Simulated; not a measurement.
# MgAs (quartet): correlated methods under varied settings at distance As1–Mg2 = 3.611 Å

What do other methods and options give for MgAs (quartet) at this geometry, and how long do they take?

Method: the settings change from run to run; program: unnamed code, Gaussian basis.

21 further runs of the same task are left out: 6 for a known fault of the program, 1 for a mislabelled method, 11 that didn't finish, 3 set aside as unsound or not needed.

### Step 1. The system

The geometry derives from a PBE0/def2-TZVP stationary point (not a proven minimum). One bond is set to the value named and the two fragments are kept rigid. No spin-orbit coupling is included. The filled d shell of As may be among the frozen orbitals whatever the setting's name suggests; the logs give the count.

2 atoms, charge 0, spin multiplicity 4.

Atoms are counted from 1 here; the program's logs count them from 0.

No contacts short enough for the rule that draws bonds.

### Step 2. HF/STO-3G

The input, in.yaml:

```yaml
crystal:
  periodic: [false, false, false]
  atoms:
    - {symbol: As, position_ang: [0.000000, 0.000000, 0.000000]}
    - {symbol: Mg, position_ang: [0.000000, 0.000000, 3.611000]}
basis:
  gaussian: {orbitals: STO-3G}
magnetization: {spin_polarized: false, initial_magnetization: 3}
hamiltonian: {xc: hf}
output: {orbitals: {seedname: orbitals}}
```

Launch:

```sh
$ dft run in.yaml --threads 1 --pin off --events-out ev --progress --plain --max-ram 2393MiB
```

Standard output:

```text
Functional definition: HF
  name "HF"
  cite "Fock, Z. Phys. 61, 126 (1930) doi:10.1007/BF01340294"
  parent pbe
  exchange = exact_x
  correlation = 0
252 factors; integrals over basis functions are off by at most 5.6e-5 eV
mean field evaluation 1: about -65477.6475 eV, gradient 3.1e0 eV
mean field evaluation 2: about -65477.6582 eV, gradient 3.1e0 eV
mean field evaluation 4: about -65478.0463 eV, gradient 5.8e-1 eV
mean field evaluation 8: about -65478.0477 eV, gradient 3.0e-2 eV
mean field evaluation 16: about -65457.9788 eV, gradient 9.0e0 eV
mean field evaluation 32: about -65478.0477 eV, gradient 2.1e-5 eV
mean field -65478.04769433 eV, -2406.2738701519 hartree, gradient 2.1e-5 eV, S^2 3.750000; 1 other end points of the search recorded, 0 dependent functions left out
reference -65478.04769433 eV, -2406.2738701519 hartree; 24, 21 occupied and 3, 6 virtual orbitals, 252 factors
Total energy: -65478.04769433 eV, -2406.2738701519 hartree
```

It took 0.58 s on 1 thread of Intel Xeon at 2.50GHz, shared host.

### Step 3. CASCI(3,4)/def2-SVP

The input, in.yaml:

```yaml
crystal:
  periodic: [false, false, false]
  atoms:
    - {symbol: As, position_ang: [0.000000, 0.000000, 0.000000]}
    - {symbol: Mg, position_ang: [0.000000, 0.000000, 3.611000]}
basis:
  gaussian: {orbitals: def2-SVP}
magnetization: {spin_polarized: false, initial_magnetization: 3}
correlation: {active_space: {window: {electrons: 3, orbitals: 4}, fixed_orbitals: true}}
scf: {lower_state_search: off}
output: {forces: true}
```

Same command.

Standard output:

```text
Functional definition: HF
  name "HF"
  cite "Fock, Z. Phys. 61, 126 (1930) doi:10.1007/BF01340294"
  parent pbe
  exchange = exact_x
  correlation = 0
these checks for a lower state are left out or cut short: starts, cluster_reference, orbital_swaps, neighbouring_geometries, increment
457 factors; integrals over basis functions are off by at most 3.2e-4 eV
mean field evaluation 1: about -66217.0577 eV, gradient 3.3e0 eV
mean field evaluation 2: about -66217.0734 eV, gradient 3.3e0 eV
mean field evaluation 4: about -66217.4719 eV, gradient 5.6e-1 eV
mean field evaluation 8: about -66217.4767 eV, gradient 6.1e-4 eV
mean field -66217.47667144 eV, -2433.4473838576 hartree, gradient 8.3e-6 eV, S^2 3.750000; 0 other end points of the search recorded, 0 dependent functions left out
reference -66217.47667144 eV, -2433.4473838576 hartree; 24, 21 occupied and 26, 29 virtual orbitals, 457 factors
state -66217.47667144 eV, -2433.4473838576 hartree
the calculation of the forces begins
WARN: the results are in doubt because the space or a class takes a part of the degenerate orbitals at 1.5455 eV
Total energy: -66217.47667144 eV, -2433.4473838576 hartree
Atom 0 at     0.000000     0.000000     0.000000 Å, force    -0.000000     0.000000    -0.171178 eV/Å
Atom 1 at     0.000000     0.000000     3.611000 Å, force     0.000000    -0.000000     0.171178 eV/Å
Dipole moment:    -0.000000     0.000000    -0.081756 e Å
In doubt: the space or a class takes a part of the degenerate orbitals at 1.5455 eV
Checks for a lower state left out: starts, cluster_reference, orbital_swaps, neighbouring_geometries, increment
```

It took 1.9 s on 1 thread of Intel Xeon at 2.50GHz, shared host.

From the report: 2 determinants; active occupations 1.00, 1.00, 1.00, 0.00. With so small a space the active step adds no correlation: the energy is the mean field's. Mind the lines of doubt at the end of the log.

### Step 4. MP2 on UHF/aug-cc-pVDZ

The input, in.yaml:

```yaml
crystal:
  periodic: [false, false, false]
  atoms:
    - {symbol: As, position_ang: [0.000000, 0.000000, 0.000000]}
    - {symbol: Mg, position_ang: [0.000000, 0.000000, 3.611000]}
basis:
  gaussian: {orbitals: aug-cc-pVDZ}
magnetization: {spin_polarized: true, initial_magnetization: 3}
correlation: {method: mp2, electrons: outside_noble_gas}
```

Launched as before.

Standard output:

```text
Functional definition: HF
  name "HF"
  cite "Fock, Z. Phys. 61, 126 (1930) doi:10.1007/BF01340294"
  parent pbe
  exchange = exact_x
  correlation = 0
689 factors; integrals over basis functions are off by at most 4.0e-4 eV
mean field evaluation 1: about -66226.0084 eV, gradient 3.8e0 eV
mean field evaluation 2: about -66226.0087 eV, gradient 3.8e0 eV
mean field evaluation 4: about -66226.3637 eV, gradient 8.3e-1 eV
mean field evaluation 8: about -66226.4122 eV, gradient 7.2e-2 eV
mean field evaluation 16: about -66226.3692 eV, gradient 3.9e-1 eV
mean field -66226.41242892 eV, -2433.7757668880 hartree, gradient 4.8e-6 eV, S^2 3.858008; 4 other end points of the search recorded, 0 dependent functions left out
19 core orbitals not correlated: weight in the atoms' cores, before any rotation towards them, 1.000 or more for the frozen orbitals, at most 0.000 for the correlated occupied ones
reference -66226.41242892 eV, -2433.7757668880 hartree; 5, 2 occupied and 39, 42 virtual orbitals, 689 factors
second order -2.18691097 eV of doubles, -0.00000000 eV of singles
Total energy: -66228.59933988 eV, -2433.8561343838 hartree
```

Run time: 6 s. Hardware: 1 thread of Intel Xeon at 2.50GHz, shared host.

From the report: ⟨S²⟩ of the determinant 3.858 (pure quartet: 3.75).

### Step 5. CCSD(T)/cc-pVTZ

The input, in.yaml:

```yaml
crystal:
  periodic: [false, false, false]
  atoms:
    - {symbol: As, position_ang: [0.000000, 0.000000, 0.000000]}
    - {symbol: Mg, position_ang: [0.000000, 0.000000, 3.611000]}
basis:
  gaussian: {orbitals: cc-pVTZ}
magnetization: {spin_polarized: true, initial_magnetization: 3}
hamiltonian: {xc: {name: r2SCAN}}
correlation: {method: ccsd_t, electrons: outside_noble_gas, diis_vectors: 4}
scf: {lower_state_search: off}
```

The command is unchanged.

Standard output:

```text
Functional definition: r2SCAN
  name "r2SCAN"
  cite "Furness, Kaplan, Ning, Perdew & Sun, J. Phys. Chem. Lett. 11, 8208 (2020) doi:10.1021/acs.jpclett.0c02405"
  cite "Furness, Kaplan, Ning, Perdew & Sun, J. Phys. Chem. Lett. 11, 9248 (2020) doi:10.1021/acs.jpclett.0c03077"
  parent r2scan
  parameter k0 = 0.174
  parameter k1 = 0.065
  parameter a1 = 4.9479
  exchange = r2scan_x(k0 = k0, k1 = k1, a1 = a1)
  correlation = r2scan_c
these checks for a lower state are left out or cut short: stability, starts, cluster_reference, orbital_swaps, neighbouring_geometries, increment
475 factors; integrals over basis functions are off by at most 1.3e-3 eV
mean field evaluation 1: about -66281.9589 eV, gradient 1.0e1 eV
mean field evaluation 2: about -66281.9569 eV, gradient 1.0e1 eV
mean field evaluation 4: about -66283.5120 eV, gradient 5.8e0 eV
mean field evaluation 8: about -66284.0011 eV, gradient 3.1e-1 eV
mean field evaluation 16: about -66284.0036 eV, gradient 2.7e-4 eV
mean field -66284.00364983 eV, -2435.8922052198 hartree, gradient 1.4e-6 eV, S^2 3.798123; 0 other end points of the search recorded, 0 dependent functions left out
19 core orbitals not correlated: weight in the atoms' cores, before any rotation towards them, 1.000 or more for the frozen orbitals, at most 0.000 for the correlated occupied ones
reference -66227.92768121 eV, -2433.8314513829 hartree; 5, 2 occupied and 53, 56 virtual orbitals, 475 factors
second order -2.78231279 eV of doubles, -0.14697904 eV of singles
cycle   1  -3.31545620 eV  change   -3.9e-1 eV  update   7.0e-2
cycle   2  -3.48471473 eV  change   -1.7e-1 eV  update   4.1e-2
cycle   3  -3.54130196 eV  change   -5.7e-2 eV  update   2.3e-2
cycle   4  -3.55640479 eV  change   -1.5e-2 eV  update   1.4e-2
cycle   5  -3.56068166 eV  change   -4.3e-3 eV  update   5.7e-3
cycle   6  -3.56249150 eV  change   -1.8e-3 eV  update   2.1e-3
cycle   7  -3.56319837 eV  change   -7.1e-4 eV  update   1.2e-3
cycle   8  -3.56356376 eV  change   -3.7e-4 eV  update   7.1e-4
cycle   9  -3.56371345 eV  change   -1.5e-4 eV  update   2.9e-4
cycle  10  -3.56361106 eV  change    1.0e-4 eV  update   9.9e-5
cycle  11  -3.56363649 eV  change   -2.5e-5 eV  update   5.2e-5
cycle  12  -3.56364940 eV  change   -1.3e-5 eV  update   2.7e-5
cycle  13  -3.56365483 eV  change   -5.4e-6 eV  update   1.3e-5
cycle  14  -3.56365463 eV  change    2.1e-7 eV  update   6.0e-6
perturbative correction -0.12020030 eV, -0.0044172797 hartree
Total energy: -66231.61153615 eV, -2433.9668305546 hartree
Checks for a lower state left out: stability, starts, cluster_reference, orbital_swaps, neighbouring_geometries, increment
```

Run time: 9.5 s. Hardware: 1 thread of Intel Xeon at 2.50GHz, shared host.

From the report: ⟨S²⟩ of the determinant 3.798 (pure quartet: 3.75); correlation -3.6839 eV; T1 0.055; largest double amplitude 0.09. The orbitals are Kohn-Sham ones, so correlation energy and T1 don't compare with those on Hartree-Fock orbitals.

### Step 6. CCSD(T) on UHF/cc-pVTZ

Changes to in.yaml since step 5:

```diff
@@ -8,4 +8,3 @@
 magnetization: {spin_polarized: true, initial_magnetization: 3}
-hamiltonian: {xc: {name: r2SCAN}}
-correlation: {method: ccsd_t, electrons: outside_noble_gas, diis_vectors: 4}
+correlation: {method: ccsd_t, electrons: outside_noble_gas}
 scf: {lower_state_search: off}
```

The command is unchanged.

Standard output:

```text
Functional definition: HF
  name "HF"
  cite "Fock, Z. Phys. 61, 126 (1930) doi:10.1007/BF01340294"
  parent pbe
  exchange = exact_x
  correlation = 0
these checks for a lower state are left out or cut short: stability, starts, cluster_reference, orbital_swaps, neighbouring_geometries, increment
475 factors; integrals over basis functions are off by at most 1.3e-3 eV
mean field evaluation 1: about -66228.0409 eV, gradient 3.9e0 eV
mean field evaluation 2: about -66228.0515 eV, gradient 3.9e0 eV
mean field evaluation 4: about -66228.3668 eV, gradient 9.4e-1 eV
mean field evaluation 8: about -66228.4054 eV, gradient 2.4e-1 eV
mean field evaluation 16: about -66228.4163 eV, gradient 3.4e-6 eV
mean field -66228.41627946 eV, -2433.8494070374 hartree, gradient 3.4e-6 eV, S^2 3.859224; 0 other end points of the search recorded, 0 dependent functions left out
19 core orbitals not correlated: weight in the atoms' cores, before any rotation towards them, 1.000 or more for the frozen orbitals, at most 0.000 for the correlated occupied ones
reference -66228.41627946 eV, -2433.8494070374 hartree; 5, 2 occupied and 53, 56 virtual orbitals, 475 factors
second order -2.63736858 eV of doubles, -0.00000000 eV of singles
cycle   1  -3.07528068 eV  change   -4.4e-1 eV  update   7.4e-2
cycle   2  -3.28226305 eV  change   -2.1e-1 eV  update   4.0e-2
cycle   3  -3.32057317 eV  change   -3.8e-2 eV  update   1.9e-2
cycle   4  -3.32146531 eV  change   -8.9e-4 eV  update   7.3e-3
cycle   5  -3.32462476 eV  change   -3.2e-3 eV  update   3.1e-3
cycle   6  -3.32509505 eV  change   -4.7e-4 eV  update   1.0e-3
cycle   7  -3.32523086 eV  change   -1.4e-4 eV  update   4.5e-4
cycle   8  -3.32528307 eV  change   -5.2e-5 eV  update   2.6e-4
cycle   9  -3.32525423 eV  change    2.9e-5 eV  update   1.3e-4
cycle  10  -3.32528096 eV  change   -2.7e-5 eV  update   5.0e-5
cycle  11  -3.32527736 eV  change    3.6e-6 eV  update   2.4e-5
cycle  12  -3.32527592 eV  change    1.4e-6 eV  update   1.3e-5
cycle  13  -3.32526909 eV  change    6.8e-6 eV  update   6.6e-6
cycle  14  -3.32526745 eV  change    1.6e-6 eV  update   3.2e-6
perturbative correction -0.10741888 eV, -0.0039475712 hartree
Total energy: -66231.84896580 eV, -2433.9755559335 hartree
Checks for a lower state left out: stability, starts, cluster_reference, orbital_swaps, neighbouring_geometries, increment
```

It took 4.5 s on 1 thread of Intel Xeon at 2.50GHz, shared host.

From the report: ⟨S²⟩ of the determinant 3.859 (pure quartet: 3.75); correlation -3.4327 eV; T1 0.035; largest double amplitude 0.08.

(Part 1 of 2 ends here.)
